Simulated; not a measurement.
# GaNi3: a trial structure relaxed

Aim: relax GaNi3 from this start, structure listed in a database for this formula (Pm-3m, No. 221), and see where it ends.

Method: DFT PBE, scalar-relativistic, plane waves, PAW.

1 further run of the same task is left out (it didn't finish).

### 1 The system as given

Symmetry: Pm-3m, No. 221, cubic system. The conventional cell has a = 3.537 Å, b = 3.537 Å, c = 3.537 Å, α = 90.00°, β = 90.00°, γ = 90.00°. Ga (site symmetry m-3m) has 12 Ni at 2.50 Å as nearest neighbours. Around Ni (site symmetry 4/mmm) lie 4 Ga at 2.50 Å and 8 Ni at 2.50 Å.

Structure file:

```
CELL_PARAMETERS angstrom
3.53654 0.00000 0.00000
0.00000 3.53654 0.00000
0.00000 0.00000 3.53654
ATOMIC_POSITIONS crystal
Ga 0.00000 0.00000 0.00000
Ni 0.50000 0.00000 0.50000
Ni 0.00000 0.50000 0.50000
Ni 0.50000 0.50000 0.00000
```

### 2 Probe: one point at the start

input.yaml

```yaml
crystal:
  lattice:
    - [3.5365384233, 0.0, 0.0]
    - [0.0, 3.5365384233, 0.0]
    - [0.0, 0.0, 3.5365384233]
  atoms:
    - { symbol: Ga, position: [0.0, 0.0, 0.0] }
    - { symbol: Ni, position: [0.5, 0.0, 0.5], spin: 2.0 }
    - { symbol: Ni, position: [0.0, 0.5, 0.5], spin: 2.0 }
    - { symbol: Ni, position: [0.5, 0.5, 0.0], spin: 2.0 }
basis:
  ecutwfc: 420
kpoints:
  mp_grid: { grid: [6, 6, 6] }
hamiltonian:
  xc: pbe
scf:
  occupations: { method: gaussian, width: 0.1 }
  lower_state_search: "off"
output:
  forces: true
  stress: true
  eigenvalues: true
  populations: true
magnetization:
  spin_polarized: true
```

The run is started by

```
dft run input.yaml --threads 1 --pin off --max-ram 2560MiB --backend cpu --events-out ev --progress --plain --runs-dir out
```

The log of the run, cut to the lines that bear on the results:

```text
Warning: RAYON_NUM_THREADS=1 ignored (pool sized by the plan → 1); use --threads N
[...]
Pseudopotentials: kind: paw
Pseudopotential: Ga, paw, valence charge 13, recommended cutoff 420 eV (normal), Ga.paw
Pseudopotential: Ni, paw, valence charge 18, recommended cutoff 420 eV (normal), Ni.paw
Functional definition: PBE
[...]
Crystal: 4 atoms, lattice volume = 44.232 Å³
Basis set: ecut = 420 eV, 847 PW (Γ), exchange–correlation on 48×48×48 points (8 copies of the dense FFT grid, shifted against one another)
Bands: 44, of which v1, the nominal top of the filled ones, is band 34 counted from 1 (33 counted from 0)
Symmetry: 48 space group operations
Space group: Pm-3m (ITA 221), of the structure as read, at distance tolerance 3.5e-5 Å
Magnetic group: BNS 221.92 (UNI 1594), of the structure as read, at distance tolerance 3.5e-5 Å
k-points: 20 of 216
[...]
Starting moments: Σ|m| = 6 μB on 3 of 4 sites
[...]
SCF iter   1: F=—  HF=-21302.470296 eV  |F-HF|=—  |Δ(HF+E_count)|=         —  Δρ=1.85e-1 (↑1.14e-1 ↓1.85e-1)  dr2=2.90e0  dr2_m=8.85e0  M=1.794 μB ∫|m|=2.279 μB  β_m=0.30  ethr=3.10e-3  ⟨swp⟩=6.4  Hψ=6107  notcnv=0  defer=2
[...]
spin=Collinear: Kerker preconditioning applied to the charge; magnetization (m = ρ↑ − ρ↓) channel mixes plain (no charge-response kernel on spin).
spin-set hold released at iteration 1 (the charge has settled, or the pull on large starting moments outlasts its swing): the magnetisation degrees of freedom join the quasi-Newton model from the next iteration; the mixer history was flushed
[...]
SCF iter  12: F=-21303.291224 eV  HF=-21303.291224 eV  |F-HF|=3.31e-10  |Δ(HF+E_count)|=   3.18e-9  Δρ=8.58e-7 (↑8.39e-7 ↓8.58e-7)  dr2=6.99e-10  dr2_m=1.50e-10  M=0.739 μB ∫|m|=0.915 μB  ethr=1.91e-11  ⟨swp⟩=2.0  Hψ=5429  notcnv=0
[...]
SCF converged after 12 iterations
Magnetization: 0.7388 μB (33.8694 up, 33.1306 down)
Absolute magnetization: 0.9160 μB (∫|ρ↑−ρ↓|, with the PAW one-centre terms)
Spin contamination: 0.0090 ħ² per cell (⟨S²⟩ above its minimum at these occupations)
Per-site moments (μB) at R_I (Å): [(-0.015242205430845429, 1.031542999179912), (0.2722813559649229, 1.031542999179912), (0.27228135596492303, 1.031542999179912), (0.2722813559649232, 1.031542999179912)]
Free energy (F): -21303.291224 eV
[...]
E sigma→0 (E₀):  -21303.283615 eV
Entropy (-TS):   -0.015219 eV (-3.805 meV/atom)
Fermi energy:    17.785738 eV
[...]
--- Forces (eV/Å), atoms counted from 1 ---
  atom   1  Ga     0.00000000     0.00000000    -0.00000000
  atom   2  Ni     0.00000000    -0.00000000     0.00000000
  atom   3  Ni     0.00000000    -0.00000000     0.00000000
  atom   4  Ni     0.00000000    -0.00000000    -0.00000000
[...]
--- Stress (GPa, compression-positive) ---
        8.051835       0.000000       0.000000
        0.000000       8.051835       0.000000
        0.000000       0.000000       8.051835
  P = ⅓ Tr σ = 8.0518 GPa (80.518 kbar)
--- Band table (eV; the first three rows and the last of 40) ---
[...]
--- Löwdin populations: 4 sites ---
  site symbol       q [e]    m [muB]
     0     Ga     13.8078    -0.0460
     1     Ni     17.5595     0.2700
     2     Ni     17.5595     0.2700
     3     Ni     17.5595     0.2700
  spilling = 0.007666 (of n_electrons = 67.000000)
```

It took 6.2 s on 1 thread of Arm Neoverse V2, shared host; peak memory 0.35 GiB.

By site:

```csv
atom,moment in the atom's sphere (μB),Löwdin electrons
Ga1,-0.02,13.81
Ni2,0.27,17.56
Ni3,0.27,17.56
Ni4,0.27,17.56
```

The Löwdin counts miss 0.51 of the 67 electrons, which the atomic orbitals do not span, so they are no charges.

From the probe: pressure 8.1 GPa, largest force 0.00 eV/Å, gap on this mesh none (metal). Stress or forces are large, so a loose relaxation on a coarse mesh comes first.

### 3 A loose first relaxation

Changes to input.yaml since step 2:

```diff
@@ -7,5 +7,5 @@
     - { symbol: Ga, position: [0.0, 0.0, 0.0] }
-    - { symbol: Ni, position: [0.5, 0.0, 0.5], spin: 2.0 }
-    - { symbol: Ni, position: [0.0, 0.5, 0.5], spin: 2.0 }
-    - { symbol: Ni, position: [0.5, 0.5, 0.0], spin: 2.0 }
+    - { symbol: Ni, position: [0.5, 0.0, 0.5], spin: 0.3 }
+    - { symbol: Ni, position: [0.0, 0.5, 0.5], spin: 0.3 }
+    - { symbol: Ni, position: [0.5, 0.5, 0.0], spin: 0.3 }
 basis:
@@ -26 +26,6 @@
   spin_polarized: true
+relax:
+  adjacent_minimum: "off"
+  f_tol: 0.04
+  max_steps: 70
+  cell: { stress_tol: 0.4 }
```

The run is started by

```
dft run input.yaml --threads 1 --pin off --max-ram 2560MiB --backend cpu --events-out ev --progress --plain --runs-dir out
```

The log of the run:

```text
Warning: RAYON_NUM_THREADS=1 ignored (pool sized by the plan → 1); use --threads N
Engine: dft, aarch64-unknown-linux-gnu
Pseudopotentials: kind: paw
Pseudopotential: Ga, paw, valence charge 13, recommended cutoff 420 eV (normal), Ga.paw
Pseudopotential: Ni, paw, valence charge 18, recommended cutoff 420 eV (normal), Ni.paw
Functional definition: PBE
  parameter kappa = 0.804
  parameter beta = 0.06672455060314922
  exchange = pbe_x(kappa = kappa, mu = beta*pi^2/3)
  correlation = pbe_c(beta = beta)
Crystal: 4 atoms, lattice volume = 44.232 Å³
Basis set: ecut = 420 eV, 847 PW (Γ), exchange–correlation on 48×48×48 points (8 copies of the dense FFT grid, shifted against one another)
Bands: 41, of which v1, the nominal top of the filled ones, is band 34 counted from 1 (33 counted from 0)
Symmetry: 48 space group operations
Space group: Pm-3m (ITA 221), of the structure as read, at distance tolerance 3.5e-5 Å
Magnetic group: BNS 221.92 (UNI 1594), of the structure as read, at distance tolerance 3.5e-5 Å
k-points: 20 of 216
Non-local potential: Ga, projectors of the file, l = 0: 2, l = 1: 2, l = 2: 3, l = 3: 1
Non-local potential: Ni, projectors of the file, l = 0: 3, l = 1: 2, l = 2: 3, l = 3: 1
PAW form: soft (Blöchl's): semilocal exchange-correlation on the pseudo side does not see the compensation charge
PAW one-centre angular grid: Ga, 590 points (default); XC on 64 Gauss nodes
PAW one-centre angular grid: Ni, 590 points (default); XC on 64 Gauss nodes
Initial density: superposition of atomic densities (chi_scale 0.1, normalization cell)
Starting moments: Σ|m| = 0.9 μB on 3 of 4 sites
Initial wavefunctions: pseudopotential atomic-orbital guess
Functional: x = pbe(κ = 0.804, μ = 0.2195149727645171), c = pbe(β = 0.06672455060314922)
SCF iter   1: F=—  HF=-21304.141627 eV  |F-HF|=—  |Δ(HF+E_count)|=         —  Δρ=6.40e-2 (↑4.39e-2 ↓6.40e-2)  dr2=4.65e0  dr2_m=5.54e-2  M=0.497 μB ∫|m|=0.549 μB  β_m=0.30  ethr=3.10e-3  ⟨swp⟩=5.5  Hψ=5330  notcnv=0  defer=17
preconditioner: auto → Kerker (q_TF=auto, 2.924 Å⁻¹)  [metal: Δε(μ)=0.018 eV  Ē_g=11.037 eV  σ=0.100 eV  W_gap=0.10  n_scr=18 (ndim 8)  ℏωp=36.6 eV  f_vac=0.000  D(μ)=4.43/eV (n_scr^D=56)]
spin=Collinear: Kerker preconditioning applied to the charge; magnetization (m = ρ↑ − ρ↓) channel mixes plain (no charge-response kernel on spin).
SCF iter   2: F=—  HF=-21303.637326 eV  |F-HF|=—  |Δ(HF+E_count)|=   5.04e-1  Δρ=1.93e-2 (↑1.54e-2 ↓1.93e-2)  dr2=7.24e-1  dr2_m=8.09e-3  M=0.608 μB ∫|m|=0.672 μB  β_m=0.30  ethr=3.10e-3  ⟨swp⟩=2.7  Hψ=2727  notcnv=0  defer=78
SCF iter   3: F=—  HF=-21303.483349 eV  |F-HF|=—  |Δ(HF+E_count)|=   1.54e-1  Δρ=1.59e-2 (↑1.28e-2 ↓1.59e-2)  dr2=5.53e-1  dr2_m=4.33e-3  M=0.608 μB ∫|m|=0.682 μB  β_m=0.30  ethr=1.08e-3  ⟨swp⟩=2.0  Hψ=1964  notcnv=0  defer=78
SCF iter   4: F=—  HF=-21303.270011 eV  |F-HF|=—  |Δ(HF+E_count)|=   2.13e-1  Δρ=7.15e-3 (↑6.95e-3 ↓7.15e-3)  dr2=3.35e-2  dr2_m=3.32e-3  M=0.637 μB ∫|m|=0.728 μB  β_m=0.30  ethr=8.25e-4  ⟨swp⟩=2.9  Hψ=2683  notcnv=0  defer=78
SCF iter   5: F=—  HF=-21303.282083 eV  |F-HF|=—  |Δ(HF+E_count)|=   1.21e-2  Δρ=7.41e-3 (↑5.74e-3 ↓7.41e-3)  dr2=3.46e-2  dr2_m=2.99e-3  M=0.648 μB ∫|m|=0.750 μB  β_m=1.00  ethr=4.99e-5  ⟨swp⟩=2.0  Hψ=2779  notcnv=0  defer=76
SCF iter   6: F=—  HF=-21303.290074 eV  |F-HF|=—  |Δ(HF+E_count)|=   7.99e-3  Δρ=3.66e-3 (↑1.48e-3 ↓3.66e-3)  dr2=7.82e-3  dr2_m=8.17e-4  M=0.660 μB ∫|m|=0.785 μB  β_m=1.00  ethr=4.99e-5  ⟨swp⟩=2.0  Hψ=2648  notcnv=0  defer=76
SCF iter   7: F=—  HF=-21303.287714 eV  |F-HF|=—  |Δ(HF+E_count)|=   2.36e-3  Δρ=1.54e-3 (↑7.98e-4 ↓1.54e-3)  dr2=1.07e-3  dr2_m=3.05e-4  M=0.672 μB ∫|m|=0.806 μB  β_m=1.00  ethr=1.17e-5  ⟨swp⟩=1.1  Hψ=1591  notcnv=0  defer=75
SCF iter   8: F=—  HF=-21303.288309 eV  |F-HF|=—  |Δ(HF+E_count)|=   5.94e-4  Δρ=1.37e-3 (↑1.37e-3 ↓4.09e-4)  dr2=5.08e-4  dr2_m=1.73e-4  M=0.682 μB ∫|m|=0.820 μB  β_m=1.00  ethr=1.59e-6  ⟨swp⟩=2.0  Hψ=2197  notcnv=0  defer=75
SCF iter   9: F=—  HF=-21303.289288 eV  |F-HF|=—  |Δ(HF+E_count)|=   9.80e-4  Δρ=1.25e-3 (↑1.25e-3 ↓2.53e-4)  dr2=5.15e-4  dr2_m=1.34e-4  M=0.690 μB ∫|m|=0.833 μB  β_m=1.00  ethr=7.58e-7  ⟨swp⟩=2.0  Hψ=2137  notcnv=0  defer=75
SCF iter  10: F=—  HF=-21303.289755 eV  |F-HF|=—  |Δ(HF+E_count)|=   4.66e-4  Δρ=7.65e-4 (↑7.65e-4 ↓3.12e-4)  dr2=8.26e-5  dr2_m=1.08e-4  M=0.698 μB ∫|m|=0.845 μB  β_m=0.30  ethr=7.58e-7  ⟨swp⟩=1.4  Hψ=1589  notcnv=0  defer=75
Mixer restart at iter 10: flushing history
spin-set hold released at iteration 10 (site moments contracting): the magnetisation degrees of freedom join the quasi-Newton model from the next iteration; the mixer history was flushed
SCF iter  11: F=—  HF=-21303.290288 eV  |F-HF|=—  |Δ(HF+E_count)|=   5.34e-4  Δρ=8.79e-4 (↑8.79e-4 ↓6.39e-4)  dr2=2.73e-5  dr2_m=2.29e-4  M=0.704 μB ∫|m|=0.854 μB  β_m=0.49  ethr=1.23e-7  ⟨swp⟩=2.2  Hψ=2244  notcnv=0  defer=75
SCF iter  12: F=—  HF=-21303.291041 eV  |F-HF|=—  |Δ(HF+E_count)|=   7.53e-4  Δρ=1.05e-3 (↑1.05e-3 ↓7.14e-4)  dr2=3.36e-5  dr2_m=3.12e-4  M=0.721 μB ∫|m|=0.881 μB  β_m=0.64  ethr=4.08e-8  ⟨swp⟩=2.0  Hψ=2911  notcnv=0  defer=75
SCF iter  13: F=—  HF=-21303.291363 eV  |F-HF|=—  |Δ(HF+E_count)|=   3.22e-4  Δρ=1.19e-3 (↑5.93e-4 ↓1.19e-3)  dr2=8.07e-4  dr2_m=3.77e-5  M=0.736 μB ∫|m|=0.908 μB  β_m=0.61  ethr=4.08e-8  ⟨swp⟩=2.5  Hψ=3151  notcnv=0  defer=74
SCF iter  14: F=—  HF=-21303.291223 eV  |F-HF|=—  |Δ(HF+E_count)|=   1.40e-4  Δρ=5.59e-5 (↑5.59e-5 ↓4.36e-5)  dr2=1.08e-6  dr2_m=5.17e-7  M=0.739 μB ∫|m|=0.915 μB  β_m=0.60  ethr=4.08e-8  ⟨swp⟩=2.5  Hψ=3031  notcnv=0  defer=74
SCF iter  15: F=—  HF=-21303.291224 eV  |F-HF|=—  |Δ(HF+E_count)|=   8.21e-7  Δρ=2.66e-5 (↑2.66e-5 ↓2.39e-5)  dr2=1.45e-7  dr2_m=1.51e-7  M=0.739 μB ∫|m|=0.915 μB  β_m=0.64  ethr=1.61e-9  ⟨swp⟩=2.2  Hψ=2505  notcnv=0  defer=74
SCF iter  16: F=—  HF=-21303.291224 eV  |F-HF|=—  |Δ(HF+E_count)|=   3.17e-7  Δρ=2.51e-5 (↑2.51e-5 ↓2.39e-5)  dr2=3.96e-7  dr2_m=4.37e-8  M=0.739 μB ∫|m|=0.915 μB  β_m=0.82  ethr=1.49e-10  ⟨swp⟩=9.7  Hψ=7402  notcnv=0
SCF iter  17: F=—  HF=-21303.291224 eV  |F-HF|=—  |Δ(HF+E_count)|=   8.61e-8  Δρ=1.24e-5 (↑8.61e-6 ↓1.24e-5)  dr2=1.21e-7  dr2_m=2.40e-9  M=0.739 μB ∫|m|=0.916 μB  β_m=0.81  ethr=2.16e-10  ⟨swp⟩=2.0  Hψ=2425  notcnv=0
SCF iter  18: F=-21303.291224 eV  HF=-21303.291224 eV  |F-HF|=3.04e-9  |Δ(HF+E_count)|=   1.49e-8  Δρ=2.99e-6 (↑1.45e-6 ↓2.99e-6)  dr2=5.23e-9  dr2_m=3.06e-10  M=0.739 μB ∫|m|=0.915 μB  ethr=1.49e-10  ⟨swp⟩=4.5  Hψ=5349  notcnv=0
SCF 1 converged in 18 iterations: F = -21303.291224 eV  dr2 = 5.23e-9
relax step   1: F+E_penalty+E_count = -21303.29122411 eV  Δ(F+E_penalty+E_count) = +0.000e0 eV  max|allowed force component| = 5.364e-29 eV/Å  Δτ_max = 0.0000 Å  P = +8.052 GPa  Ω = 44.232 Å³  (18 SCF iters, dr2 threshold 1.00e-7 eV, accepted)
[... 16 lines left out ...]
relax step   2: F+E_penalty+E_count = -21303.32560084 eV  Δ(F+E_penalty+E_count) = -3.438e-2 eV  max|allowed force component| = 6.705e-30 eV/Å  Δτ_max = 0.0000 Å  P = +3.567 GPa  Ω = 45.201 Å³  energy of the carried Pulay correction = -4.752e-4 eV  (7 SCF iters, dr2 threshold 4.00e-7 eV, accepted)
[... 12 lines left out ...]
relax step   3: F+E_penalty+E_count = -21303.33461079 eV  Δ(F+E_penalty+E_count) = -9.010e-3 eV  max|allowed force component| = 7.783e-29 eV/Å  Δτ_max = 0.0000 Å  P = +0.246 GPa  Ω = 46.002 Å³  energy of the carried Pulay correction = -8.607e-4 eV  (7 SCF iters, dr2 threshold 4.00e-7 eV, accepted)
[... 12 lines left out ...]
relax step   4: F+E_penalty+E_count = -21303.33534205 eV  Δ(F+E_penalty+E_count) = -7.313e-4 eV  max|allowed force component| = 4.312e-29 eV/Å  Δτ_max = 0.0000 Å  P = +0.227 GPa  Ω = 46.002 Å³  stress off target by 2.27e-1 GPa  SCF on the basis re-selected at this cell (its energy is not comparable with the rows above)  (7 SCF iters)
basis re-selected at this cell: Δ(F+E_penalty+E_count) = -7.313e-4 eV, ΔP = -0.018 GPa vs the last step (what re-selecting the basis moved, of the pressure what is left beyond the Pulay correction that the steps carried, after the strain that the cell walked since its last selection, with what the two solves' SCF thresholds leave and, on support functions, any second-order correction that the steps lacked; it is no measure of the basis error at this ecutwfc). This SCF's stress stands 2.27e-1 GPa from its target on what of the cell is left free (relax.cell.stress_tol is 4.00e-1 GPa) and its largest allowed force component is 4.31e-29 eV/Å (relax.f_tol is 4.00e-2 eV/Å): within both
SCF converged after 7 iterations
Magnetization: 0.7586 μB (33.8793 up, 33.1207 down)
Absolute magnetization: 0.9538 μB (∫|ρ↑−ρ↓|, with the PAW one-centre terms)
Spin contamination: 0.0099 ħ² per cell (⟨S²⟩ above its minimum at these occupations)
Per-site moments (μB) at R_I (Å): [(-0.01675779000018163, 1.045124250656036), (0.28126756670502995, 1.045124250656036), (0.2812675667050304, 1.045124250656036), (0.2812675667050302, 1.045124250656036)]
Free energy (F): -21303.335342 eV
Harris-Foulkes:  -21303.335342 eV  (|F-HF|=1.24e-10)
Internal energy: -21303.320009 eV  (E = F + TS)
E sigma→0 (E₀):  -21303.327676 eV
Entropy (-TS):   -0.015333 eV (-3.833 meV/atom)
Fermi energy:    16.934725 eV
--- Per-component energies (eV) ---
  E_band       = -844.856412
  E_kinetic    = 967.679621
  E_local      = -12187.011685  (includes V_loc(G=0)·N_el)
  E_nonlocal   = 2336.967643
  E_hartree    = 5211.590345
  E_xc         = -324.669025
  E_vxc        = -387.721582  (∫ρ·V_xc dr)
  E_paw        = -6883.923015  (= ΣΔE_a)
  E_vpaw       = -1997.953575  (= ΣTr[D̂ρ^β])
  E_aug_tail   = 0.001394  (compensation charges beyond the density's cutoff)
  E_ewald      = -10423.955287
  E_smearing   = -0.015333  (= −TS)
  E_closure    = 0.000000  (closes the sum)
  Σ components = -21303.335342   (vs F -21303.335342, Δ=0.00e0)
--- Forces (eV/Å), atoms counted from 1 ---
  atom   1  Ga     0.00000000     0.00000000    -0.00000000
  atom   2  Ni    -0.00000000     0.00000000     0.00000000
  atom   3  Ni     0.00000000     0.00000000    -0.00000000
  atom   4  Ni    -0.00000000    -0.00000000    -0.00000000
  max |Σ_I F_I| component: 2.10e-29 eV/Å
--- Stress (GPa, compression-positive) ---
        0.227381      -0.000000      -0.000000
       -0.000000       0.227381      -0.000000
       -0.000000      -0.000000       0.227381
  P = ⅓ Tr σ = 0.2274 GPa (2.274 kbar)
--- Band table (eV; the first three rows and the last of 40) ---
  k-point 0 ↑: bands = ["-86.1664", "-86.1400", "-86.1400", "-46.6145", "-46.6145", "-46.6145", "-46.5394", "-46.5394", "-46.5394", "-46.4921", "-46.4921", "-46.4921", "2.4531", "2.4531", "2.5130", "2.5130", "2.5130", "6.3358", "12.5519", "13.6723", "13.6723", "13.7944", "13.7944", "13.7944", "15.6810", "15.6810", "15.6810", "16.3900", "16.3900", "16.6706", "16.8225", "16.8225", "16.8225", "17.4690", "17.4690", "17.4690", "22.5885", "24.1824", "24.1824", "28.6272", "28.6272"]
[... 3 lines left out ...]
--- Relaxed structure (3 steps of the walk, 3 accepted, 1 SCFs on fresh bases) ---
  F+E_penalty+E_count = -21303.33534205 eV   max|allowed force component| = 4.312e-29 eV/Å   (the final SCF, on the basis selected at the relaxed cell)
  cell:  # Å, volume = 46.0020 Å³
    - [3.5831003385279625, -1.280191714335526e-34, 1.2839532962581572e-34]
    - [-1.280191714335526e-34, 3.5831003385279625, 0.0]
    - [3.851859888774472e-34, 0.0, 3.5831003385279625]
  atoms:
    - { symbol: Ga, position: [-1.5599962898949832e-36, -6.381803004573468e-37, -4.963624559145087e-37] }
    - { symbol: Ni, position: [0.49999999999999994, 4.9636245592250695e-37, 0.49999999999999994] }
    - { symbol: Ni, position: [4.679988870032204e-36, 0.49999999999999994, 0.49999999999999994] }
    - { symbol: Ni, position: [0.49999999999999994, 0.49999999999999994, 6.381803004591525e-37] }
--- Löwdin populations: 4 sites ---
  site symbol       q [e]    m [muB]
     0     Ga     13.8112    -0.0503
     1     Ni     17.5577     0.2790
     2     Ni     17.5577     0.2790
     3     Ni     17.5577     0.2790
  spilling = 0.007696 (of n_electrons = 67.000000)
```

Wall time 19 s (1 thread of Arm Neoverse V2, shared host); peak memory 0.36 GiB.

The steps of the relaxation:

```csv
step,energy from step 1 (eV/cell),largest force component (eV/Å),pressure (GPa),volume (Å³)
1,0.0000,0.0000,8.05,44.23
2,-0.0344,0.0000,3.57,45.20
3,-0.0434,0.0000,0.25,46.00
4,-0.0441,0.0000,0.23,46.00
```

Step 1 is the start. Step 4 repeats the geometry before it on a plane-wave basis chosen anew for that cell, so its energy need not be comparable with the rows above.

|  | before | after | change |
| --- | --- | --- | --- |
| a (Å) | 3.537 | 3.583 | +1.3 % |
| b (Å) | 3.537 | 3.583 | +1.3 % |
| c (Å) | 3.537 | 3.583 | +1.3 % |
| volume (Å³/atom) | 11.06 | 11.50 | +4.0 % |
| shortest distance (Å) | 2.501 | 2.534 | +1.3 % |
| space group (0.01 Å) | Pm-3m | Pm-3m | same |

The run keeps the 48 symmetry operations of the start, so it could not have lowered the symmetry.

Per atom:

```csv
atom,moment in the atom's sphere (μB),Löwdin electrons
Ga1,-0.02,13.81
Ni2,0.28,17.56
Ni3,0.28,17.56
Ni4,0.28,17.56
```

The Löwdin counts miss 0.52 of the 67 electrons, which the atomic orbitals do not span, so they are no charges.

[end of part 1 of 2]
